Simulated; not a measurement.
# MoRh: the effect of functional

The system is MoRh.

```xyz
2
Lattice="2.8322 0.0000 0.0000 -1.4161 2.4528 0.0000 0.0000 0.0000 4.4958" Properties=species:S:1:pos:R:3 pbc="T T T"
Rh    0.0000    1.6352    0.0000
Mo    0.0000    0.0000    2.2479
```

The cell comes from a database or a generator and needn't be the stable form of this composition.

The cell isn't the ideal one: volume scaled by 1.04.

Alike in all runs:

```yaml
Program: an electronic-structure code
Task: single point
Potentials_or_basis: all-electron LAPW, scalar-relativistic
Cutoff: 249 eV (chosen from the basis error)
Basis_error_allowed: 0.001 eV/atom
k_mesh: 11 × 11 × 6
Occupations: fermi-dirac, width 0.05 eV
Spin: no spin polarisation
```

```tsv
functional	pressure (GPa)
LDA	-25.5
PBEsol	?
r2SCAN	-17.0
```

Task: What does the run with functional PBEsol give?

Result: Pressure -20.7 GPa.

Run times: 3 timed runs behind this (inputs of 2 atoms) needed 74 to 87 s of wall time each, on one thread of Intel Xeon at 2.5 GHz (Skylake/Cascade Lake). The hosts were shared, so the times are rough. The program was a development build.
